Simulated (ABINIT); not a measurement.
# ZrS (Fm-3m) in ABINIT: single point with PBEsol

Aim: the single point of ZrS with PBEsol.

All numbers are computed with ABINIT 10.8.3 (patched build); they aren't measurements. Logs are shortened: lines on timing, memory, paths and dates and some standing lists are left out, and cuts for length are marked. The log counts tension as positive stress, the text compression.

### Step 1. The undisturbed crystal

The structure is cubic, space group Fm-3m (No. 225). Conventional cell: a = 5.250 Å, b = 5.250 Å, c = 5.250 Å, α = 90.00°, β = 90.00°, γ = 90.00°. Zr (site symmetry m-3m) is surrounded by 6 S at 2.62 Å. S (site symmetry m-3m) is surrounded by 6 Zr at 2.62 Å.

### Step 2. Single point, PBEsol (cell relaxed)

run.abi

```
# Pseudopotentials
pp_dirpath "./"
pseudos "Zr.GGA_PBE-JTH.xml, S.GGA_PBE-JTH.xml"

# Structure
acell 6.9048035877 6.9048035877 6.9048035877
rprim
     0.0000000000     0.7071067812     0.7071067812
     0.7071067812     0.0000000000     0.7071067812
     0.7071067812     0.7071067812     0.0000000000
ntypat 2
znucl 40 16
natom 2
typat 1 2
xred
     0.0000000000     0.0000000000     0.0000000000
     0.5000000000     0.5000000000     0.5000000000
chkprim 0
chksymtnons 0
tolsym 1.0e-6

# Plane-wave basis
ecut 20.0
pawecutdg 40.0
pawxcdev 0

# k points
kptopt 1
ngkpt 7 7 7
nshiftk 1
shiftk 0.0 0.0 0.0

# Exchange and correlation
ixc -116133

# Bands and occupations
nband 13
occopt 3
tsmear 0.05 eV

# SCF cycle
nstep 100
tolvrs 1.0e-9

# Output
iomode 3
prtwf 0
prtden 0
prteig 0
prtebands 0
enunit 2
```

Potentials or basis: JTH PAW PBE v2.0.

On the command line:

```console
$ abinit run.abi > log 2>&1
```

run.abo:

```text
.Version 10.8.3 of ABINIT
 Symmetries : space group Fm -3 m (#225); Bravais cF (face-center cubic)
================================================================================
 Values of the parameters that define the memory need of the present run
     intxc =       0    ionmov =       0      iscf =      17    lmnmax =      18
     lnmax =       6     mgfft =      30  mpssoang =       3    mqgrid =    3001
     natom =       2  nloc_mem =       2    nspden =       1   nspinor =       1
    nsppol =       1      nsym =      48    n1xccc =       1    ntypat =       2
    occopt =       3   xclevel =       2
       mpw =        1006          nfft =       27000          nkpt =          20
 PAW method is used; the additional fine FFT grid is defined by:
   mgfftf=        40    nfftf =     64000
================================================================================
================================================================================

--------------------------------------------------------------------------------
------------- Echo of variables that govern the present computation ------------
--------------------------------------------------------------------------------
 -outvars: echo values of preprocessed input variables --------
            acell      6.9048035877E+00  6.9048035877E+00  6.9048035877E+00 Bohr
              amu      9.12240000E+01  3.20660000E+01
          chkprim           0
      chksymtnons           0
             ecut      2.00000000E+01 Hartree
           enunit           2
              ixc     -116133
         kptrlatt        7    0    0      0    7    0      0    0    7
          kptrlen      4.83336251E+01
            natom           2
            nband          13
            ngfft          30      30      30
          ngfftdg          40      40      40
             nkpt          20
            nstep         100
             nsym          48
           ntypat           2
           occopt           3
        pawecutdg      4.00000000E+01 Hartree
         pawxcdev           0
           prtden           0
        prtebands           0
           prteig           0
            prtwf           0
            rprim      0.0000000000E+00  7.0710678120E-01  7.0710678120E-01
                       7.0710678120E-01  0.0000000000E+00  7.0710678120E-01
                       7.0710678120E-01  7.0710678120E-01  0.0000000000E+00
          spgroup         225
           tolsym      1.00000000E-06
           tolvrs      1.00000000E-09
           tsmear      1.83746611E-03 Hartree
            typat      1  2
           useylm           1
           xangst      0.0000000000E+00  0.0000000000E+00  0.0000000000E+00
                       2.5836725083E+00  2.5836725083E+00  2.5836725083E+00
            xcart      0.0000000000E+00  0.0000000000E+00  0.0000000000E+00
                       4.8824334397E+00  4.8824334397E+00  4.8824334397E+00
             xred      0.0000000000E+00  0.0000000000E+00  0.0000000000E+00
                       5.0000000000E-01  5.0000000000E-01  5.0000000000E-01
            znucl       40.00000   16.00000

================================================================================

 chkinp: Checking input parameters for consistency.

================================================================================
== DATASET  1 ==================================================================

--- !DatasetInfo
iteration_state: {dtset: 1, }
dimensions: {natom: 2, nkpt: 20, mband: 13, nsppol: 1, nspinor: 1, nspden: 1, mpw: 1006, }
cutoff_energies: {ecut:  20.0, pawecutdg:  40.0, }
electrons: {nelect:   1.80000000E+01, charge:   0.00000000E+00, occopt:   3.00000000E+00, tsmear:   1.83746611E-03, }
meta: {optdriver: 0, ionmov: 0, optcell: 0, iscf: 17, paral_kgb: 0, }
...

 Real(R)+Recip(G) space primitive vectors, cartesian coordinates (Bohr,Bohr^-1):
 R(1)=  0.0000000  4.8824334  4.8824334  G(1)= -0.1024079  0.1024080  0.1024080
 R(2)=  4.8824334  0.0000000  4.8824334  G(2)=  0.1024080 -0.1024079  0.1024080
 R(3)=  4.8824334  4.8824334  0.0000000  G(3)=  0.1024080  0.1024080 -0.1024079
 Unit cell volume ucvol=  2.3277642E+02 bohr^3
 Angles (23,13,12)=  6.00000000E+01  6.00000000E+01  6.00000000E+01 degrees

 Coarse grid specifications (used for wave-functions):

 getcut: wavevector=  0.0000  0.0000  0.0000  ngfft=  30  30  30
         ecut(hartree)=     20.000   => boxcut(ratio)=   2.16059

 Fine grid specifications (used for densities):

 getcut: wavevector=  0.0000  0.0000  0.0000  ngfft=  40  40  40
         ecut(hartree)=     40.000   => boxcut(ratio)=   2.03476

--- Pseudopotential description ------------------------------------------------
- pspini: atom type   1  psp file is ./Zr.GGA_PBE-JTH.xml
 Pseudopotential format is: paw10
 basis_size (lnmax)=  6 (lmn_size= 18), orbitals=   0   0   1   1   2   2
 Spheres core radius: rc_sph= 2.22030268
 Shapefunction is BESSEL type: shapef(r,l)=aa(1,l)*jl(q(1,l)*r)+aa(2,l)*jl(q(2,l)*r)
 Radius for shape functions =  2.22030268
 Compensation charge density is not taken into account in XC energy/potential

- pspini: atom type   2  psp file is ./S.GGA_PBE-JTH.xml
 Pseudopotential format is: paw10
 basis_size (lnmax)=  4 (lmn_size=  8), orbitals=   0   0   1   1
 Spheres core radius: rc_sph= 1.90380259
 Shapefunction is SIN type: shapef(r)=[sin(pi*r/rshp)/(pi*r/rshp)]**2
 Radius for shape functions =  1.40128485
 Compensation charge density is not taken into account in XC energy/potential

   3.39016344E+02                                ecore*ucvol(ha*bohr**3)
--------------------------------------------------------------------------------

================================================================================

--- !BeginCycle
iteration_state: {dtset: 1, }
solver: {iscf: 17, nstep: 100, nline: 4, wfoptalg: 10, }
tolerances: {tolvrs: 1.00E-09, }
...

     iter   Etot(hartree)      deltaE(h)  residm     nres2
 ETOT  1  -57.849003997924    -5.785E+01 2.904E-01 6.009E+00
 ETOT  2  -57.920442309239    -7.144E-02 2.489E-02 6.724E-01
 ETOT  3  -57.920493410534    -5.110E-05 8.635E-04 1.511E-01
 ETOT  4  -57.920474567625     1.884E-05 5.691E-04 4.045E-04
 ETOT  5  -57.920476199504    -1.632E-06 4.102E-04 1.028E-04
 ETOT  6  -57.920476437499    -2.380E-07 5.143E-04 2.316E-06
 ETOT  7  -57.920476430261     7.238E-09 3.042E-04 1.247E-07
 ETOT  8  -57.920476430722    -4.609E-10 3.602E-04 4.205E-09
 ETOT  9  -57.920476430712     9.749E-12 1.896E-04 8.334E-10

 At SCF step    9       nres2   =  8.33E-10 < tolvrs=  1.00E-09 =>converged.

 Cartesian components of stress tensor (hartree/bohr^3)
  sigma(1 1)=  8.31729827E-06  sigma(3 2)=  0.00000000E+00
  sigma(2 2)=  8.31729827E-06  sigma(3 1)=  0.00000000E+00
  sigma(3 3)=  8.31729827E-06  sigma(2 1)=  0.00000000E+00

--- !ResultsGS
iteration_state: {dtset: 1, }
comment   : Summary of ground state results
lattice_vectors:
- [  0.0000000,   4.8824334,   4.8824334, ]
- [  4.8824334,   0.0000000,   4.8824334, ]
- [  4.8824334,   4.8824334,   0.0000000, ]
lattice_lengths: [   6.90480,    6.90480,    6.90480, ]
lattice_angles: [ 60.000,  60.000,  60.000, ] # degrees, (23, 13, 12)
lattice_volume:   2.3277642E+02
convergence: {deltae:  9.749E-12, res2:  8.334E-10, residm:  1.896E-04, diffor: null, }
etotal    :  -5.79204764E+01
entropy   :   0.00000000E+00
fermie    :   4.77936388E-01
cartesian_stress_tensor: # hartree/bohr^3
- [  8.31729827E-06,   0.00000000E+00,   0.00000000E+00, ]
- [  0.00000000E+00,   8.31729827E-06,   0.00000000E+00, ]
- [  0.00000000E+00,   0.00000000E+00,   8.31729827E-06, ]
pressure_GPa:  -2.4470E-01
xred      :
- [  0.0000E+00,   0.0000E+00,   0.0000E+00, Zr]
- [  5.0000E-01,   5.0000E-01,   5.0000E-01,  S]
cartesian_forces: # hartree/bohr
- [ -0.00000000E+00,  -0.00000000E+00,  -0.00000000E+00, ]
- [ -0.00000000E+00,  -0.00000000E+00,  -0.00000000E+00, ]
force_length_stats: {min:   0.00000000E+00, max:   0.00000000E+00, mean:   0.00000000E+00, }
...

 Integrated electronic density in atomic spheres:
 ------------------------------------------------
 Atom  Sphere_radius  Integrated_density
    1        2.22030          9.09127476
    2        1.90380          3.67738375

================================================================================

 ----iterations are completed or convergence reached----

 Mean square residual over all n,k,spin=   77.911E-08; max=  18.964E-05
 reduced coordinates (array xred) for    2 atoms
       0.000000000000      0.000000000000      0.000000000000
       0.500000000000      0.500000000000      0.500000000000
 rms dE/dt=  0.0000E+00; max dE/dt=  0.0000E+00; dE/dt below (all hartree)
    1       0.000000000000      0.000000000000      0.000000000000
    2       0.000000000000      0.000000000000      0.000000000000

 cartesian coordinates (angstrom) at end:
    1      0.00000000000000     0.00000000000000     0.00000000000000
    2      2.58367250829606     2.58367250829606     2.58367250829606

 cartesian forces (hartree/bohr) at end:
    1     -0.00000000000000    -0.00000000000000    -0.00000000000000
    2     -0.00000000000000    -0.00000000000000    -0.00000000000000
 frms,max,avg= 0.0000000E+00 0.0000000E+00   0.000E+00  0.000E+00  0.000E+00 h/b

 cartesian forces (eV/Angstrom) at end:
    1     -0.00000000000000    -0.00000000000000    -0.00000000000000
    2     -0.00000000000000    -0.00000000000000    -0.00000000000000
 frms,max,avg= 0.0000000E+00 0.0000000E+00   0.000E+00  0.000E+00  0.000E+00 e/A
 length scales=  6.904803587700  6.904803587700  6.904803587700 bohr
              =  3.653864701893  3.653864701893  3.653864701893 angstroms
 Fermi (or HOMO) energy (hartree) =   0.47794   Average Vxc (hartree)=  -0.43580
 Eigenvalues (hartree) for nkpt=  20  k points:
 kpt#   1, nband= 13, wtk=  0.00292, kpt=  0.0000  0.0000  0.0000 (reduced coord)
  -1.35235   -0.54350   -0.54350   -0.54350   -0.11040    0.35018    0.35018    0.35018
   0.42449    0.42449    0.42449    0.45090    0.45090
      occupation numbers for kpt#   1
   2.00000    2.00000    2.00000    2.00000    2.00000    2.00000    2.00000    2.00000
   2.00000    2.00000    2.00000    2.00000    2.00000
 prteigrs : prtvol=0 or 1, do not print more k-points.

 Fermi (or HOMO) energy (eV) =  13.00531   Average Vxc (eV)= -11.85867
 Eigenvalues (   eV  ) for nkpt=  20  k points:
 kpt#   1, nband= 13, wtk=  0.00292, kpt=  0.0000  0.0000  0.0000 (reduced coord)
 -36.79924  -14.78926  -14.78926  -14.78926   -3.00401    9.52887    9.52887    9.52887
  11.55107   11.55107   11.55107   12.26958   12.26958
 prteigrs : prtvol=0 or 1, do not print more k-points.

--- !EnergyTerms
iteration_state     : {dtset: 1, }
comment             : Components of total free energy in Hartree
kinetic             :  1.67683433889465E+01
hartree             :  8.19592870176669E+00
xc                  : -1.04520113972594E+01
Ewald energy        : -5.02923757633189E+01
psp_core            :  1.45640327350521E+00
local_psp           : -3.65811780490674E+01
PAW spherical_terms :  1.29848734397032E+01
internal            : -5.79200164057241E+01
'-kT*entropy'       : -4.47126965597247E-04
total_energy        : -5.79204635326897E+01
total_energy_eV     : -1.57609610473428E+03
...

--- !EnergyTermsDC
iteration_state     : {dtset: 1, }
comment             : '"Double-counting" decomposition of free energy'
band_energy         : -3.70868741284325E+00
Ewald energy        : -5.02923757633189E+01
psp_core            :  1.45640327350521E+00
xc_dc               : -7.10848368455665E+00
PAW spherical_terms :  1.73311428346704E+00
internal            : -5.79200293037465E+01
'-kT*entropy'       : -4.47126965597247E-04
total_energy_dc     : -5.79204764307121E+01
total_energy_dc_eV  : -1.57609645570735E+03
...

--- !EnergyTermsWithPAWCore
iteration_state     : {dtset: 1, }
comment             : 'Components of total free energy, including PAW core contributions'
Total energy        : -3.99545391085669E+03
Total energy DC     : -3.99545392375471E+03
Total energy (eV)   : -1.08721839596337E+05
Total energy DC (eV): -1.08721839947310E+05
...

 Cartesian components of stress tensor (hartree/bohr^3)
  sigma(1 1)=  8.31729827E-06  sigma(3 2)=  0.00000000E+00
  sigma(2 2)=  8.31729827E-06  sigma(3 1)=  0.00000000E+00
  sigma(3 3)=  8.31729827E-06  sigma(2 1)=  0.00000000E+00

-Cartesian components of stress tensor (GPa)         [Pressure= -2.4470E-01 GPa]
- sigma(1 1)=  2.44703363E-01  sigma(3 2)=  0.00000000E+00
- sigma(2 2)=  2.44703363E-01  sigma(3 1)=  0.00000000E+00
- sigma(3 3)=  2.44703363E-01  sigma(2 1)=  0.00000000E+00

== END DATASET(S) ==============================================================
================================================================================

 -outvars: echo values of variables after computation  --------
            acell      6.9048035877E+00  6.9048035877E+00  6.9048035877E+00 Bohr
           etotal     -5.7920476431E+01
            fcart     -0.0000000000E+00 -0.0000000000E+00 -0.0000000000E+00
                      -0.0000000000E+00 -0.0000000000E+00 -0.0000000000E+00
            rprim      0.0000000000E+00  7.0710678120E-01  7.0710678120E-01
                       7.0710678120E-01  0.0000000000E+00  7.0710678120E-01
                       7.0710678120E-01  7.0710678120E-01  0.0000000000E+00
           strten      8.3172982707E-06  8.3172982707E-06  8.3172982707E-06
                       0.0000000000E+00  0.0000000000E+00  0.0000000000E+00
           xangst      0.0000000000E+00  0.0000000000E+00  0.0000000000E+00
                       2.5836725083E+00  2.5836725083E+00  2.5836725083E+00
             xred      0.0000000000E+00  0.0000000000E+00  0.0000000000E+00
                       5.0000000000E-01  5.0000000000E-01  5.0000000000E-01
 Calculation completed.
```

Run time: 15 s. Hardware: 1 thread of AMD EPYC 7R43 (Zen 3), shared host; peak memory 0.1 GiB.

What came out:

```
Free energy                                           : -1576.0965 eV
Pressure                                              : -0.2 GPa
Band gap on the k mesh                                : none (metal or under the smearing width)
Valence electrons inside the program's atomic spheres : Zr 9.09; S 3.68
```

Caveat: the PAW data sets were made with another functional, which shifts forces and pressure a little.
